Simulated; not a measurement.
# Monolayer Hf3Te2: simulated STM, part 2 of 3

The task: relax monolayer Hf3Te2 and compute the vacuum tail of its states by energy, as an STM tip samples it.

DFT PBE+D3(BJ), scalar-relativistic, plane waves, PAW.

### 4 Relaxing the atoms

File input.yaml:

```yaml
crystal:
  lattice:
    - [3.6756811271, 0.0, 0.0]
    - [0.0, 3.6756811271, 0.0]
    - [0.0, 0.0, 23.0738945084]
  atoms:
    - { symbol: Te, position: [0.0, 0.0, 0.368381679] }
    - { symbol: Hf, position: [0.5, 0.5, 0.4266434813] }
    - { symbol: Hf, position: [0.0, 0.0, 0.4999999999] }
    - { symbol: Hf, position: [0.5, 0.5, 0.5733565187] }
    - { symbol: Te, position: [0.0, 0.0, 0.631618321] }
basis:
  ecutwfc: 420.0
  fft_grid_basis: typed
kpoints:
  mp_grid: { grid: [7, 7, 1] }
hamiltonian:
  xc: pbe
  dispersion: d3bj
scf:
  occupations: { method: gaussian, width: 0.05 }
output:
  forces: true
  eigenvalues: true
efield:
  axis: 3
  dipole_correction: true
  ramp_width: 0.04
relax:
  adjacent_minimum: "off"
  f_tol: 0.04
  max_steps: 40
```

Run with:

```sh
dft run input.yaml --threads 1 --pin off --max-ram 2211MiB --backend cpu --events-out ev --progress --plain --runs-dir out
```

What it wrote:

```text
Warning: RAYON_NUM_THREADS=1 ignored (pool sized by the plan → 1); use --threads N
Engine: dft, x86_64-unknown-linux-gnu
Pseudopotentials: kind: paw
Pseudopotential: Te, paw, valence charge 16, recommended cutoff 420 eV (normal), Te.paw
Pseudopotential: Hf, paw, valence charge 26, recommended cutoff 420 eV (normal), Hf.paw
Functional definition: PBE
  parameter kappa = 0.804
  parameter beta = 0.06672455060314922
  exchange = pbe_x(kappa = kappa, mu = beta*pi^2/3)
  correlation = pbe_c(beta = beta)
Crystal: 5 atoms, lattice volume = 311.743 Å³
Basis set: ecut = 420 eV, 6125 PW (Γ), exchange–correlation on 50×50×320 points (8 copies of the dense FFT grid, shifted against one another)
Bands: 66, of which v1, the nominal top of the filled ones, is band 55 counted from 1 (54 counted from 0)
Symmetry: 8 space group operations
k-points: 10 of 49
Non-local potential: Te, projectors of the file, l = 0: 2, l = 1: 2, l = 2: 2, l = 3: 2
Non-local potential: Hf, projectors of the file, l = 0: 3, l = 1: 2, l = 2: 2, l = 3: 3
PAW form: soft (Blöchl's): semilocal exchange-correlation on the pseudo side does not see the compensation charge
PAW one-centre angular grid: Te, 590 points (default); XC on 64 Gauss nodes
PAW one-centre angular grid: Hf, 590 points (default); XC on 64 Gauss nodes
Initial density: superposition of atomic densities (neutral atoms: chi_scale 0, normalization atom), corrected by the library's trained network
Initial wavefunctions: pseudopotential atomic-orbital guess
Functional: x = pbe(κ = 0.804, μ = 0.2195149727645171), c = pbe(β = 0.06672455060314922)
SCF iter   1: F=—  HF=-61128.775478 eV  |F-HF|=—  |Δ(HF+E_count)|=         —  Δρ=2.98e-3  dr2=7.51e-2  ethr=1.77e-3  p=0.000 e·Å  D=5.85e-11 V/Å  ΔV_dip=-0.00 eV  dr2_dipole=2.27e-10  V_vac-E_F(+/−)=4.28/4.28 eV  ⟨swp⟩=7.8  Hψ=2417  notcnv=0  defer=4
efield: sawtooth ramp at fractional position 0.9800 (placed from the atoms, in the widest stretch of the axis that holds none; the zero of the levels goes with the place), width 0.0400; the density the first Hamiltonian is built on has a dipole p = 0.000 e·Å; the dipole correction subtracts the counter field D = 5.85e-11 V/Å, which shifts the + side's vacuum level by -0.00 eV against the − side's; the planar-averaged density in the ramp window peaks in size at 9.5e-6 e/Å³
preconditioner: auto → LDOS  [insulator: Δε(μ)=0.080 eV  Ē_g=11.841 eV  σ=0.050 eV  W_gap=0.67  n_scr=60 (ndim 8)  ℏωp=17.1 eV  f_vac=0.599  D(μ)=2.82/eV (n_scr^D=8)  ε∞_Penn≈3.1  β→1.0]
SCF iter   2: F=—  HF=-61128.768893 eV  |F-HF|=—  |Δ(HF+E_count)|=   6.58e-3  Δρ=1.19e-3  dr2=1.69e-2  ethr=6.82e-5  p=0.000 e·Å  D=5.95e-6 V/Å  ΔV_dip=-0.00 eV  dr2_dipole=4.99e-8  V_vac-E_F(+/−)=4.03/4.03 eV  ⟨swp⟩=2.3  Hψ=1238  notcnv=0  defer=38
SCF iter   3: F=—  HF=-61128.767134 eV  |F-HF|=—  |Δ(HF+E_count)|=   1.76e-3  Δρ=3.44e-4  dr2=1.71e-3  ethr=1.54e-5  p=-0.000 e·Å  D=-4.23e-6 V/Å  ΔV_dip=0.00 eV  dr2_dipole=4.19e-11  V_vac-E_F(+/−)=4.10/4.10 eV  ⟨swp⟩=2.2  Hψ=794  notcnv=0  defer=38
SCF iter   4: F=—  HF=-61128.767045 eV  |F-HF|=—  |Δ(HF+E_count)|=   8.94e-5  Δρ=1.58e-4  dr2=8.31e-5  ethr=1.55e-6  p=0.000 e·Å  D=2.34e-6 V/Å  ΔV_dip=-0.00 eV  dr2_dipole=1.67e-11  V_vac-E_F(+/−)=4.08/4.08 eV  ⟨swp⟩=2.0  Hψ=958  notcnv=0  defer=38
iter 5 did not close the SCF: its close was put off for the readings that it lacked (scf_convergence_deferred on its scf_iter line)
SCF iter   5: F=-61128.767011 eV  HF=-61128.767025 eV  |F-HF|=1.39e-5  |Δ(HF+E_count)|=   1.96e-5  Δρ=5.45e-5  dr2=1.36e-5  ethr=7.56e-8  p=0.000 e·Å  D=1.08e-6 V/Å  ΔV_dip=-0.00 eV  dr2_dipole=1.14e-11  V_vac-E_F(+/−)=4.08/4.08 eV  ⟨swp⟩=2.3  Hψ=1183  notcnv=0  defer=38
SCF iter   6: F=-61128.767024 eV  HF=-61128.767024 eV  |F-HF|=2.25e-8  |Δ(HF+E_count)|=   1.12e-6  Δρ=2.33e-5  dr2=3.41e-6  ethr=1.24e-8  p=0.000 e·Å  D=1.66e-7 V/Å  ΔV_dip=-0.00 eV  dr2_dipole=6.44e-13  V_vac-E_F(+/−)=4.08/4.08 eV  ⟨swp⟩=11.3  Hψ=3282  notcnv=0
SCF 1 converged in 6 iterations: F = -61128.767024 eV  dr2 = 3.41e-6
relax step   1: F+E_penalty+E_count = -61128.76702405 eV  Δ(F+E_penalty+E_count) = +0.000e0 eV  max|allowed force component| = 5.924e-2 eV/Å  Δτ_max = 0.0000 Å  (6 SCF iters, dr2 threshold 4.00e-5 eV, accepted)
Initial density: handed on by an earlier stage of this run
Initial wavefunctions: those handed on with the density
iter 1 solved again at ethr=2.94e-5 eV; its pass at ethr=3.10e-3 eV (dr2=3.23e-2 eV) is discarded
SCF iter   1: F=—  HF=-61128.765967 eV  |F-HF|=—  |Δ(HF+E_count)|=         —  Δρ=1.60e-3  dr2=3.12e-2  ethr=2.94e-5  p=0.000 e·Å  D=1.66e-7 V/Å  ΔV_dip=-0.00 eV  dr2_dipole=1.51e-12  V_vac-E_F(+/−)=4.04/4.04 eV  ⟨swp⟩=2.0  Hψ=1892  notcnv=0  defer=38
efield: sawtooth ramp at fractional position 0.9800 (handed on by an earlier solve), width 0.0400; the density the first Hamiltonian is built on has a dipole p = 0.000 e·Å; the dipole correction subtracts the counter field D = 1.66e-7 V/Å, which shifts the + side's vacuum level by -0.00 eV against the − side's; the planar-averaged density in the ramp window peaks in size at 2.7e-6 e/Å³
preconditioner: auto → LDOS  [insulator: Δε(μ)=0.098 eV  Ē_g=11.833 eV  σ=0.050 eV  W_gap=0.71  n_scr=60 (ndim 8)  ℏωp=17.1 eV  f_vac=0.597  D(μ)=1.87/eV (n_scr^D=6)  ε∞_Penn≈3.1  β→1.0]
SCF iter   2: F=—  HF=-61128.774044 eV  |F-HF|=—  |Δ(HF+E_count)|=   8.08e-3  Δρ=2.04e-3  dr2=9.89e-2  ethr=2.84e-5  p=0.000 e·Å  D=2.29e-7 V/Å  ΔV_dip=-0.00 eV  dr2_dipole=9.38e-14  V_vac-E_F(+/−)=4.13/4.13 eV  ⟨swp⟩=2.8  Hψ=911  notcnv=0  defer=38  recentre
SCF iter   3: F=—  HF=-61128.762879 eV  |F-HF|=—  |Δ(HF+E_count)|=   1.12e-2  Δρ=6.00e-4  dr2=4.05e-3  ethr=2.84e-5  p=0.000 e·Å  D=1.34e-7 V/Å  ΔV_dip=-0.00 eV  dr2_dipole=1.40e-13  V_vac-E_F(+/−)=4.05/4.05 eV  ⟨swp⟩=2.5  Hψ=841  notcnv=0  defer=38
SCF iter   4: F=—  HF=-61128.762512 eV  |F-HF|=—  |Δ(HF+E_count)|=   3.67e-4  Δρ=1.44e-4  dr2=6.53e-5  ethr=3.68e-6  p=-0.000 e·Å  D=-7.47e-8 V/Å  ΔV_dip=0.00 eV  dr2_dipole=2.64e-12  V_vac-E_F(+/−)=4.05/4.05 eV  ⟨swp⟩=2.0  Hψ=878  notcnv=0  defer=38
SCF iter   5: F=—  HF=-61128.762184 eV  |F-HF|=—  |Δ(HF+E_count)|=   3.28e-4  Δρ=5.71e-5  dr2=7.84e-6  ethr=5.93e-8  p=0.000 e·Å  D=2.54e-8 V/Å  ΔV_dip=-0.00 eV  dr2_dipole=2.88e-13  V_vac-E_F(+/−)=4.05/4.05 eV  ⟨swp⟩=2.9  Hψ=1204  notcnv=0  defer=38
SCF iter   6: F=—  HF=-61128.762179 eV  |F-HF|=—  |Δ(HF+E_count)|=   5.02e-6  Δρ=2.34e-5  dr2=1.59e-6  ethr=7.12e-9  p=0.000 e·Å  D=5.34e-9 V/Å  ΔV_dip=-0.00 eV  dr2_dipole=4.86e-14  V_vac-E_F(+/−)=4.05/4.05 eV  ⟨swp⟩=2.1  Hψ=1038  notcnv=0  defer=38
SCF iter   7: F=—  HF=-61128.762182 eV  |F-HF|=—  |Δ(HF+E_count)|=   2.81e-6  Δρ=9.92e-6  dr2=2.13e-7  ethr=1.45e-9  p=0.000 e·Å  D=3.76e-8 V/Å  ΔV_dip=-0.00 eV  dr2_dipole=5.89e-14  V_vac-E_F(+/−)=4.05/4.05 eV  ⟨swp⟩=2.1  Hψ=998  notcnv=0  defer=38
SCF iter   8: F=-61128.762183 eV  HF=-61128.762182 eV  |F-HF|=3.88e-7  |Δ(HF+E_count)|=   7.70e-7  Δρ=4.68e-6  dr2=3.46e-8  ethr=9.09e-11  p=0.000 e·Å  D=2.00e-8 V/Å  ΔV_dip=-0.00 eV  dr2_dipole=9.72e-14  V_vac-E_F(+/−)=4.05/4.05 eV  ⟨swp⟩=12.8  Hψ=3208  notcnv=0
SCF 2 converged in 8 iterations: F = -61128.762183 eV  dr2 = 3.46e-8
relax step   2: F+E_penalty+E_count = -61128.76218266 eV  Δ(F+E_penalty+E_count) = +4.841e-3 eV  max|allowed force component| = 1.395e-1 eV/Å  Δτ_max = 0.0400 Å  (8 SCF iters, rejected (line search))
SCF iter   1: F=—  HF=-61128.770328 eV  |F-HF|=—  |Δ(HF+E_count)|=         —  Δρ=1.17e-3  dr2=1.63e-2  ethr=1.40e-4  p=0.000 e·Å  D=2.00e-8 V/Å  ΔV_dip=-0.00 eV  dr2_dipole=4.08e-14  V_vac-E_F(+/−)=4.09/4.09 eV  ⟨swp⟩=3.6  Hψ=1089  notcnv=0  defer=38
efield: sawtooth ramp at fractional position 0.9800 (handed on by an earlier solve), width 0.0400; the density the first Hamiltonian is built on has a dipole p = 0.000 e·Å; the dipole correction subtracts the counter field D = 2.00e-8 V/Å, which shifts the + side's vacuum level by -0.00 eV against the − side's; the planar-averaged density in the ramp window peaks in size at 5.3e-7 e/Å³
preconditioner: auto → LDOS  [insulator: Δε(μ)=0.078 eV  Ē_g=11.861 eV  σ=0.050 eV  W_gap=0.65  n_scr=60 (ndim 8)  ℏωp=17.1 eV  f_vac=0.599  D(μ)=2.39/eV (n_scr^D=8)  ε∞_Penn≈3.1  β→1.0]
SCF iter   2: F=—  HF=-61128.770478 eV  |F-HF|=—  |Δ(HF+E_count)|=   1.50e-4  Δρ=8.87e-4  dr2=1.78e-2  ethr=1.49e-5  p=0.000 e·Å  D=1.82e-8 V/Å  ΔV_dip=-0.00 eV  dr2_dipole=4.11e-14  V_vac-E_F(+/−)=4.03/4.03 eV  ⟨swp⟩=2.0  Hψ=927  notcnv=0  defer=38
SCF iter   3: F=—  HF=-61128.768462 eV  |F-HF|=—  |Δ(HF+E_count)|=   2.02e-3  Δρ=1.81e-4  dr2=2.14e-4  ethr=1.49e-5  p=-0.000 e·Å  D=-3.49e-8 V/Å  ΔV_dip=0.00 eV  dr2_dipole=1.86e-13  V_vac-E_F(+/−)=4.07/4.07 eV  ⟨swp⟩=2.0  Hψ=716  notcnv=0  defer=38
SCF iter   4: F=—  HF=-61128.768453 eV  |F-HF|=—  |Δ(HF+E_count)|=   8.73e-6  Δρ=8.34e-5  dr2=1.86e-5  ethr=1.95e-7  p=-0.000 e·Å  D=-2.46e-9 V/Å  ΔV_dip=0.00 eV  dr2_dipole=2.84e-14  V_vac-E_F(+/−)=4.07/4.07 eV  ⟨swp⟩=2.6  Hψ=1222  notcnv=0  defer=38
SCF iter   5: F=—  HF=-61128.768103 eV  |F-HF|=—  |Δ(HF+E_count)|=   3.51e-4  Δρ=3.62e-5  dr2=3.21e-6  ethr=1.69e-8  p=0.000 e·Å  D=2.41e-9 V/Å  ΔV_dip=-0.00 eV  dr2_dipole=4.82e-14  V_vac-E_F(+/−)=4.07/4.07 eV  ⟨swp⟩=2.4  Hψ=1153  notcnv=0  defer=38
SCF iter   6: F=—  HF=-61128.768107 eV  |F-HF|=—  |Δ(HF+E_count)|=   4.06e-6  Δρ=1.73e-5  dr2=6.08e-7  ethr=2.92e-9  p=0.000 e·Å  D=1.89e-8 V/Å  ΔV_dip=-0.00 eV  dr2_dipole=1.45e-14  V_vac-E_F(+/−)=4.07/4.07 eV  ⟨swp⟩=2.0  Hψ=1128  notcnv=0  defer=38
SCF iter   7: F=-61128.768110 eV  HF=-61128.768109 eV  |F-HF|=9.63e-7  |Δ(HF+E_count)|=   2.28e-6  Δρ=6.51e-6  dr2=7.27e-8  ethr=9.09e-11  p=0.000 e·Å  D=1.95e-8 V/Å  ΔV_dip=-0.00 eV  dr2_dipole=5.57e-15  V_vac-E_F(+/−)=4.07/4.07 eV  ⟨swp⟩=11.7  Hψ=3674  notcnv=0
SCF 3 converged in 7 iterations: F = -61128.768110 eV  dr2 = 7.27e-8
relax step   3: F+E_penalty+E_count = -61128.76811003 eV  Δ(F+E_penalty+E_count) = -1.086e-3 eV  max|allowed force component| = 1.677e-4 eV/Å  Δτ_max = 0.0129 Å  (7 SCF iters, accepted)
SCF converged after 7 iterations
Free energy (F): -61128.768110 eV
Harris-Foulkes:  -61128.768109 eV  (|F-HF|=9.63e-7)
Internal energy: -61128.764987 eV  (E = F + TS)
E sigma→0 (E₀):  -61128.766548 eV
Entropy (-TS):   -0.003123 eV (-0.625 meV/atom)
Fermi energy:    3.848753 eV
Dipole field:    D = 0.000000 V/Å  (p = 0.000000 e·Å, saw-weighted, corrected)
Work function:   Φ+ = 4.0722 eV   Φ− = 4.0722 eV
Levels:          The Fermi level and band energies are counted from a zero that moves with the ramp; work functions are not
--- Per-component energies (eV) ---
  E_band       = -1825.432615
  E_kinetic    = 1633.989842
  E_local      = -166149.443461  (includes V_loc(G=0)·N_el)
  E_nonlocal   = -4353.576198
  E_hartree    = 82270.474513
  E_xc         = -1149.530800
  E_vxc        = -1008.158139  (∫ρ·V_xc dr)
  E_paw        = -30106.757171  (= ΣΔE_a)
  E_vpaw       = 3510.818476  (= ΣTr[D̂ρ^β])
  E_aug_tail   = -0.000357  (compensation charges beyond the density's cutoff)
  E_efield     = 0.000000  (sawtooth field / dipole correction)
  E_vefield    = -0.000000  (∫n·V_field dr)
  E_ewald      = 56727.884503
  E_disp       = -1.805858  (pairwise vdW)
  E_smearing   = -0.003123  (= −TS)
  E_closure    = -0.000000  (closes the sum)
  Σ components = -61128.768110   (vs F -61128.768110, Δ=0.00e0)
--- Forces (eV/Å), atoms counted from 1 ---
  atom   1  Te     0.00000000     0.00000000    -0.00016749
  atom   2  Hf    -0.00000000     0.00000000    -0.00000205
  atom   3  Hf     0.00000000     0.00000000     0.00000116
  atom   4  Hf     0.00000000     0.00000000     0.00000059
  atom   5  Te     0.00000000     0.00000000     0.00016766
  max |Σ_I F_I| component: 1.29e-7 eV/Å
--- Band table (eV; the first three rows and the last of 10) ---
  k-point 0: bands = ["-58.1418", "-58.1360", "-57.5354", "-33.0616", "-33.0609", "-33.0564", "-33.0564", "-33.0531", "-33.0531", "-33.0531", "-33.0531", "-33.0511", "-33.0511", "-26.8809", "-26.8265", "-26.8239", "-26.8239", "-26.7639", "-26.7639", "-26.3181", "-26.0529", "-26.0529", "-8.6959", "-8.5687", "-8.1221", "-8.1221", "-8.1151", "-8.1151", "-8.1150", "-8.1138", "-8.1088", "-8.1055", "-8.1013", "-8.1001", "-8.1001", "-8.0996", "-8.0996", "-8.0780", "-7.5448", "-7.5278", "-7.5278", "-7.5103", "-7.5050", "-7.4892", "-7.4892", "-1.8181", "-0.5364", "0.6762", "1.7021", "2.4939", "2.4939", "2.5358", "2.5358", "2.9949", "5.1348", "5.2335", "5.2335", "5.4621", "6.0760", "6.0917", "6.2929", "6.4366", "6.4366", "6.5221", "7.2693", "7.9184"]
  k-point 1: bands = ["-58.1409", "-58.1355", "-57.5353", "-33.0610", "-33.0602", "-33.0575", "-33.0575", "-33.0535", "-33.0535", "-33.0527", "-33.0527", "-33.0492", "-33.0492", "-26.9022", "-26.8409", "-26.8250", "-26.8126", "-26.7855", "-26.7614", "-26.2981", "-26.0676", "-26.0612", "-8.5392", "-8.4308", "-8.1234", "-8.1214", "-8.1160", "-8.1157", "-8.1146", "-8.1142", "-8.1093", "-8.1072", "-8.1048", "-8.1033", "-8.0985", "-8.0982", "-8.0827", "-8.0606", "-7.5424", "-7.5293", "-7.5281", "-7.5089", "-7.5054", "-7.4908", "-7.4877", "-1.6281", "-0.3665", "0.5993", "1.1952", "1.3982", "2.3978", "2.4281", "2.4758", "3.5994", "4.7957", "4.9511", "5.0546", "5.4207", "5.6733", "6.0350", "6.2027", "6.7438", "7.2016", "7.2874", "7.3196", "8.0942"]
  k-point 2: bands = ["-58.1389", "-58.1344", "-57.5353", "-33.0600", "-33.0598", "-33.0598", "-33.0593", "-33.0544", "-33.0544", "-33.0522", "-33.0522", "-33.0446", "-33.0445", "-26.9335", "-26.9130", "-26.8467", "-26.7863", "-26.7824", "-26.7556", "-26.2646", "-26.0970", "-26.0808", "-8.2303", "-8.1930", "-8.1263", "-8.1201", "-8.1182", "-8.1177", "-8.1169", "-8.1161", "-8.1127", "-8.1116", "-8.1047", "-8.1017", "-8.0949", "-8.0948", "-7.9612", "-7.9097", "-7.5326", "-7.5291", "-7.5286", "-7.5062", "-7.5056", "-7.4943", "-7.4842", "-1.3461", "-0.7808", "-0.1954", "0.4777", "1.4662", "2.0782", "2.2357", "2.8748", "3.5948", "4.3200", "4.6025", "4.8904", "5.4687", "5.6265", "6.0795", "6.1917", "6.8401", "7.8801", "8.0009", "8.0832", "8.1677"]
  k-point 9: bands = ["-58.1347", "-58.1311", "-57.5329", "-33.0642", "-33.0641", "-33.0567", "-33.0567", "-33.0564", "-33.0564", "-33.0545", "-33.0538", "-33.0329", "-33.0329", "-26.9489", "-26.9440", "-26.8632", "-26.8569", "-26.8501", "-26.7561", "-26.3367", "-26.0989", "-26.0938", "-8.1635", "-8.1627", "-8.1270", "-8.1249", "-8.1248", "-8.1173", "-8.1167", "-8.1167", "-8.1019", "-8.1013", "-8.1009", "-8.1006", "-8.0961", "-8.0944", "-7.5565", "-7.5338", "-7.5333", "-7.5090", "-7.4986", "-7.4890", "-7.4887", "-7.1122", "-6.9654", "-0.7173", "-0.6443", "-0.5493", "-0.5435", "0.3447", "1.1986", "1.7626", "3.2224", "3.3514", "3.4112", "3.6099", "5.1092", "5.8098", "6.8934", "7.4309", "7.7176", "7.8001", "7.8819", "7.9846", "7.9881", "8.7899"]
--- Relaxed structure (3 steps of the walk, 2 accepted, 0 SCFs on fresh bases) ---
  F+E_penalty+E_count = -61128.76811003 eV   max|allowed force component| = 1.677e-4 eV/Å
  atoms:
    - { symbol: Te, position: [-2.9063708985826594e-36, 0.0, 0.3678231889730539] }
    - { symbol: Hf, position: [0.5, 0.5, 0.4262771432542435] }
    - { symbol: Hf, position: [1.6373920555395267e-37, 0.0, 0.49999999635948394] }
    - { symbol: Hf, position: [0.5, 0.5, 0.5737228614974796] }
    - { symbol: Te, position: [2.0058052680359204e-36, 0.0, 0.6321768098157393] }
```

Run time: 30 s. Hardware: 1 thread of Intel Xeon 6975P-C (Granite Rapids), shared host; peak memory 0.62 GiB.

Relaxation path:

| step | energy from step 1 (eV/cell) | largest force component (eV/Å) |
| --- | --- | --- |
| 1 | 0.0000 | 0.0592 |
| 2 | 0.0048 | 0.1395 |
| 3 | -0.0011 | 0.0002 |

Step 1 is the start. Step 2 was tried and not accepted.

This gives work function 4.07 eV.

(Continued in part 3 of 3.)
